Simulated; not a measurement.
**CH₃BrF₂Sn: one molecule under many settings**

How do the results and run time of CH₃BrF₂Sn respond when the settings are drawn wide?

The runs use an electronic-structure code, Gaussian basis; the settings change from run to run.

## Step 1: The molecule

The geometry comes from an earlier relaxation with PBE0-D4 in a triple-zeta def2 set; it is a stationary point, not always the lowest conformer. Sn takes a core potential in def2 sets; no spin-orbit term is included.

8 atoms, charge 0, spin multiplicity 1.

Atoms are counted from 1 here; the program's logs count them from 0.

Bond lengths: C1–Sn2 2.108 Å, C1–H6 1.089 Å, C1–H7 1.089 Å, C1–H8 1.089 Å, Sn2–F3 1.905 Å, Sn2–F4 1.905 Å, Sn2–Br5 2.442 Å. Angles: Sn2–C1–H6 108.8°, Sn2–C1–H7 107.9°, Sn2–C1–H8 108.7°, H6–C1–H7 110.5°, H6–C1–H8 110.4°, H7–C1–H8 110.5°, C1–Sn2–F3 110.9°, C1–Sn2–F4 110.9°, C1–Sn2–Br5 117.9°, F3–Sn2–F4 103.0°, F3–Sn2–Br5 106.5°, F4–Sn2–Br5 106.5°.

## Step 2: SVWN5/STO-3G

Options: high accuracy.

Input file in.yaml:

```yaml
crystal:
  periodic: [false, false, false]
  atoms:
    - {symbol: C, position_ang: [-0.971803, -0.270317, 0.697213]}
    - {symbol: Sn, position_ang: [0.723249, 0.142615, -0.486635]}
    - {symbol: F, position_ang: [2.282753, 0.307577, 0.594066]}
    - {symbol: F, position_ang: [1.139731, -1.333340, -1.615901]}
    - {symbol: Br, position_ang: [0.661596, 2.117503, -1.921163]}
    - {symbol: H, position_ang: [-1.834165, -0.391980, 0.044231]}
    - {symbol: H, position_ang: [-0.779315, -1.189078, 1.249170]}
    - {symbol: H, position_ang: [-1.129946, 0.559922, 1.383218]}
basis:
  gaussian: {orbitals: STO-3G}
hamiltonian: {xc: {name: SVWN5}}
accuracy: high
output: {forces: true}
```

Launch:

```
$ dft run in.yaml --threads 4 --pin off --events-out ev --progress --plain --max-ram 10444MiB
```

Standard output, shortened:

```text
Functional definition: SVWN5
  name "SVWN5"
  cite "Dirac, Proc. Camb. Phil. Soc. 26, 376 (1930) doi:10.1017/S0305004100016108"
  cite "Slater, Phys. Rev. 81, 385 (1951) doi:10.1103/PhysRev.81.385"
  cite "Vosko, Wilk & Nusair, Can. J. Phys. 58, 1200 (1980) doi:10.1139/p80-159"
[...]
1178 factors; integrals over basis functions are off by at most 3.7e-8 eV
[...]
mean field -237731.08045686 eV, -8736.4560668757 hartree, gradient 8.3e-8 eV, S^2 0.000000; 0 other end points of the search recorded, 0 dependent functions left out
[...]
reference -237731.08045895 eV, -8736.4560669525 hartree; 56, 56 occupied and 7, 7 virtual orbitals, 1178 factors
Total energy: -237731.08045895 eV, -8736.4560669525 hartree
Atom 0 at    -0.971803    -0.270317     0.697213 Å, force     1.322140     0.474601    -1.035540 eV/Å
Atom 1 at     0.723249     0.142615    -0.486635 Å, force    -0.049526    -0.324702     0.266684 eV/Å
Atom 2 at     2.282753     0.307577     0.594066 Å, force    -0.261649    -0.025063    -0.228374 eV/Å
Atom 3 at     1.139731    -1.333340    -1.615901 Å, force    -0.044329     0.286899     0.192110 eV/Å
Atom 4 at     0.661596     2.117503    -1.921163 Å, force    -0.063820    -0.173627     0.161909 eV/Å
Atom 5 at    -1.834165    -0.391980     0.044231 Å, force    -0.415830    -0.087227     0.072805 eV/Å
Atom 6 at    -0.779315    -1.189078     1.249170 Å, force    -0.194145    -0.229322     0.264772 eV/Å
Atom 7 at    -1.129946     0.559922     1.383218 Å, force    -0.292841     0.078442     0.305634 eV/Å
Dipole moment:    -0.205010    -0.271982     0.307971 e Å
```

Run time: 1.6 s. Hardware: 4 threads of Arm Neoverse V2, shared host.

Largest force 1.745 eV/Å, dipole 2.21 D.

## Step 3: revPBE/def2-SVP

Options: unrestricted orbitals, relativity set to scalar, high accuracy.

in.yaml: that of step 2 with these lines changed.

```diff
@@ -12,4 +12,5 @@
 basis:
-  gaussian: {orbitals: STO-3G}
-hamiltonian: {xc: {name: SVWN5}}
+  gaussian: {orbitals: def2-SVP}
+magnetization: {spin_polarized: true, initial_magnetization: 0}
+hamiltonian: {xc: {name: revPBE}, pseudopotentials: {relativity: scalar}}
 accuracy: high
```

Launched as before.

Standard output, shortened:

```text
Functional definition: revPBE
  name "revPBE"
  cite "Zhang & Yang, Phys. Rev. Lett. 80, 890 (1998) doi:10.1103/PhysRevLett.80.890"
  cite "Perdew, Burke & Ernzerhof, Phys. Rev. Lett. 77, 3865 (1996) doi:10.1103/PhysRevLett.77.3865"
[...]
2472 factors; integrals over basis functions are off by at most 1.4e-8 eV
[...]
mean field -83056.01653318 eV, -3052.2523102043 hartree, gradient 2.1e-8 eV, S^2 0.000000; 0 other end points of the search recorded, 0 dependent functions left out
[...]
reference -83056.01653806 eV, -3052.2523103835 hartree; 42, 42 occupied and 73, 73 virtual orbitals, 2472 factors
Total energy: -83056.01653806 eV, -3052.2523103835 hartree
Relativity: scalar
Atom 0 at    -0.971803    -0.270317     0.697213 Å, force    -0.102635     0.007702     0.047980 eV/Å
Atom 1 at     0.723249     0.142615    -0.486635 Å, force    -0.855699     0.511298     0.062626 eV/Å
Atom 2 at     2.282753     0.307577     0.594066 Å, force     1.179025     0.114038     0.829094 eV/Å
Atom 3 at     1.139731    -1.333340    -1.615901 Å, force     0.312431    -1.130147    -0.846012 eV/Å
Atom 4 at     0.661596     2.117503    -1.921163 Å, force    -0.051121     0.619685    -0.433745 eV/Å
Atom 5 at    -1.834165    -0.391980     0.044231 Å, force    -0.481889    -0.066749    -0.342752 eV/Å
Atom 6 at    -0.779315    -1.189078     1.249170 Å, force     0.102016    -0.502337     0.303062 eV/Å
Atom 7 at    -1.129946     0.559922     1.383218 Å, force    -0.102129     0.446509     0.379747 eV/Å
Dipole moment:    -0.708488     0.032196     0.342578 e Å
```

It took 6.5 s on 4 threads of Arm Neoverse V2, shared host.

Largest force 1.446 eV/Å, dipole 3.78 D, ⟨S²⟩ 0.000.

## Step 4: r2SCAN/def2-mTZVP

Set apart from the defaults: a grid of angular degree 23, D4 dispersion.

in.yaml: that of step 3 with these lines changed.

```diff
@@ -12,6 +12,4 @@
 basis:
-  gaussian: {orbitals: def2-SVP}
-magnetization: {spin_polarized: true, initial_magnetization: 0}
-hamiltonian: {xc: {name: revPBE}, pseudopotentials: {relativity: scalar}}
-accuracy: high
+  gaussian: {orbitals: def2-mTZVP, final_grid: {core_spheres: 8, valence_spheres: 7, degree: 23}}
+hamiltonian: {xc: {name: r2SCAN}, dispersion: d4}
 output: {forces: true}
```

Launched as before.

Standard output, shortened:

```text
Functional definition: r2SCAN
  name "r2SCAN"
  cite "Furness, Kaplan, Ning, Perdew & Sun, J. Phys. Chem. Lett. 11, 8208 (2020) doi:10.1021/acs.jpclett.0c02405"
  cite "Furness, Kaplan, Ning, Perdew & Sun, J. Phys. Chem. Lett. 11, 9248 (2020) doi:10.1021/acs.jpclett.0c03077"
  parent r2scan
[...]
1345 factors; their error is unknown
[...]
mean field -82402.16555073 eV, -3028.2237297955 hartree, gradient 7.7e-5 eV, S^2 0.000000; 0 other end points of the search recorded, 0 dependent functions left out
[...]
reference -82402.16556490 eV, -3028.2237303163 hartree; 42, 42 occupied and 96, 96 virtual orbitals, 1345 factors
Total energy: -82402.21029624 eV, -3028.2253741626 hartree
Atom 0 at    -0.971803    -0.270317     0.697213 Å, force    -0.065665    -0.004609     0.037205 eV/Å
Atom 1 at     0.723249     0.142615    -0.486635 Å, force    -0.393003     0.211024     0.046835 eV/Å
Atom 2 at     2.282753     0.307577     0.594066 Å, force     0.471580     0.047890     0.331424 eV/Å
Atom 3 at     1.139731    -1.333340    -1.615901 Å, force     0.123647    -0.451156    -0.340093 eV/Å
Atom 4 at     0.661596     2.117503    -1.921163 Å, force    -0.005016     0.239340    -0.175248 eV/Å
Atom 5 at    -1.834165    -0.391980     0.044231 Å, force    -0.041891    -0.014229     0.044498 eV/Å
Atom 6 at    -0.779315    -1.189078     1.249170 Å, force    -0.039802    -0.004281     0.023948 eV/Å
Atom 7 at    -1.129946     0.559922     1.383218 Å, force    -0.049849    -0.023978     0.031429 eV/Å
Dipole moment:    -0.778067     0.051839     0.363982 e Å
```

Wall time 1.6 s (4 threads of Arm Neoverse V2, shared host).

Largest force 0.578 eV/Å, dipole 4.13 D.

## Step 5: PBE-QIDH/def2-SVP

This run has charge -1, multiplicity 2, atoms shaken by 0.15 Å, the search for lower states set to light.

Input file in.yaml:

```yaml
crystal:
  periodic: [false, false, false]
  atoms:
    - {symbol: C, position_ang: [-0.724490, -0.351352, 0.715488]}
    - {symbol: Sn, position_ang: [0.868852, 0.430208, -0.495271]}
    - {symbol: F, position_ang: [2.283163, 0.222082, 0.652206]}
    - {symbol: F, position_ang: [1.047093, -1.337602, -1.647672]}
    - {symbol: Br, position_ang: [0.647051, 2.261501, -1.923981]}
    - {symbol: H, position_ang: [-1.987462, -0.582969, 0.109623]}
    - {symbol: H, position_ang: [-0.785538, -1.266464, 1.118113]}
    - {symbol: H, position_ang: [-1.015805, 0.326096, 1.340855]}
basis:
  gaussian: {orbitals: def2-SVP}
total_charge: -1
magnetization: {spin_polarized: true, initial_magnetization: 1}
hamiltonian: {xc: {name: PBE-QIDH}}
scf: {lower_state_search: light}
output: {forces: true}
```

The command is unchanged.

Standard output, shortened:

```text
Functional definition: PBE-QIDH
  name "PBE-QIDH"
  cite "Brémond, Sancho-García, Pérez-Jiménez & Adamo, J. Chem. Phys. 141, 031101 (2014) doi:10.1063/1.4890314"
  cite "Perdew, Burke & Ernzerhof, Phys. Rev. Lett. 77, 3865 (1996) doi:10.1103/PhysRevLett.77.3865"
[...]
1198 factors; integrals over basis functions are off by at most 1.3e-3 eV
[...]
mean field -82342.11230533 eV, -3026.0168137325 hartree, gradient 4.5e-6 eV, S^2 0.756851; 0 other end points of the search recorded, 0 dependent functions left out
16 core orbitals not correlated: weight in the atoms' cores, before any rotation towards them, 1.000 or more for the frozen orbitals, at most 0.000 for the correlated occupied ones
reference -82342.11231757 eV, -3026.0168141823 hartree; 27, 26 occupied and 72, 73 virtual orbitals, 1198 factors
second order -26.54944902 eV of doubles, -0.00000000 eV of singles
[...]
Total energy: -82350.96213391 eV, -3026.3420389341 hartree
Atom 0 at    -0.724490    -0.351352     0.715488 Å, force    -3.894445    -1.902295    -7.311935 eV/Å
Atom 1 at     0.868852     0.430208    -0.495271 Å, force    -2.296572    -4.896195    -0.498182 eV/Å
Atom 2 at     2.283163     0.222082     0.652206 Å, force     3.974418    -0.974975     3.103557 eV/Å
Atom 3 at     1.047093    -1.337602    -1.647672 Å, force    -0.040795     1.565560     0.847631 eV/Å
Atom 4 at     0.647051     2.261501    -1.923981 Å, force    -0.780072     4.460372    -3.964129 eV/Å
Atom 5 at    -1.987462    -0.582969     0.109623 Å, force     3.794705     1.140258     1.139436 eV/Å
Atom 6 at    -0.785538    -1.266464     1.118113 Å, force     0.935321    -4.063399     2.103161 eV/Å
Atom 7 at    -1.015805     0.326096     1.340855 Å, force    -1.692561     4.670675     4.580462 eV/Å
Dipole moment:    -0.269270     0.568856     0.073376 e Å
```

Run time: 12 s. Hardware: 4 threads of Arm Neoverse V2, shared host; peak memory 0.5 GiB.

Largest force 8.500 eV/Å, ⟨S²⟩ 0.757.

## Step 6: B2PLYP/def2-mTZVPP

Options: unrestricted orbitals, the search for lower states set to light.

Input file in.yaml:

```yaml
crystal:
  periodic: [false, false, false]
  atoms:
    - {symbol: C, position_ang: [-0.971803, -0.270317, 0.697213]}
    - {symbol: Sn, position_ang: [0.723249, 0.142615, -0.486635]}
    - {symbol: F, position_ang: [2.282753, 0.307577, 0.594066]}
    - {symbol: F, position_ang: [1.139731, -1.333340, -1.615901]}
    - {symbol: Br, position_ang: [0.661596, 2.117503, -1.921163]}
    - {symbol: H, position_ang: [-1.834165, -0.391980, 0.044231]}
    - {symbol: H, position_ang: [-0.779315, -1.189078, 1.249170]}
    - {symbol: H, position_ang: [-1.129946, 0.559922, 1.383218]}
basis:
  gaussian: {orbitals: def2-mTZVPP}
magnetization: {spin_polarized: true, initial_magnetization: 0}
hamiltonian: {xc: {name: B2PLYP}}
scf: {lower_state_search: light}
output: {forces: true}
```

Launched as before.

Standard output, shortened:

```text
Functional definition: B2PLYP
  name "B2PLYP"
  cite "Grimme, J. Chem. Phys. 124, 034108 (2006) doi:10.1063/1.2148954"
  cite "Becke, Phys. Rev. A 38, 3098 (1988) doi:10.1103/PhysRevA.38.3098"
  cite "Lee, Yang & Parr, Phys. Rev. B 37, 785 (1988) doi:10.1103/PhysRevB.37.785"
[...]
1490 factors; integrals over basis functions are off by at most 1.1e-3 eV
[...]
mean field -82372.35946181 eV, -3027.1283762308 hartree, gradient 2.7e-6 eV, S^2 0.000000; 0 other end points of the search recorded, 0 dependent functions left out
16 core orbitals not correlated: weight in the atoms' cores, before any rotation towards them, 1.000 or more for the frozen orbitals, at most 0.000 for the correlated occupied ones
reference -82372.35963325 eV, -3027.1283825311 hartree; 26, 26 occupied and 112, 112 virtual orbitals, 1490 factors
second order -31.62895737 eV of doubles, -0.00000000 eV of singles
[...]
Total energy: -82380.89945174 eV, -3027.4422150721 hartree
Atom 0 at    -0.971803    -0.270317     0.697213 Å, force    -0.216601    -0.036276     0.139088 eV/Å
Atom 1 at     0.723249     0.142615    -0.486635 Å, force    -0.407963     0.206933     0.057574 eV/Å
Atom 2 at     2.282753     0.307577     0.594066 Å, force     0.551410     0.064357     0.391765 eV/Å
Atom 3 at     1.139731    -1.333340    -1.615901 Å, force     0.139182    -0.527658    -0.405226 eV/Å
Atom 4 at     0.661596     2.117503    -1.921163 Å, force    -0.019528     0.307925    -0.218412 eV/Å
Atom 5 at    -1.834165    -0.391980     0.044231 Å, force     0.017075    -0.002682     0.063340 eV/Å
Atom 6 at    -0.779315    -1.189078     1.249170 Å, force    -0.039304     0.046143    -0.012139 eV/Å
Atom 7 at    -1.129946     0.559922     1.383218 Å, force    -0.024273    -0.058741    -0.015990 eV/Å
Dipole moment:    -0.753431     0.052212     0.350895 e Å
```

Wall time 17 s (4 threads of Arm Neoverse V2, shared host); peak memory 0.97 GiB.

Largest force 0.680 eV/Å, dipole 4.00 D, ⟨S²⟩ 0.000.

(Part 1 of 2 ends here.)
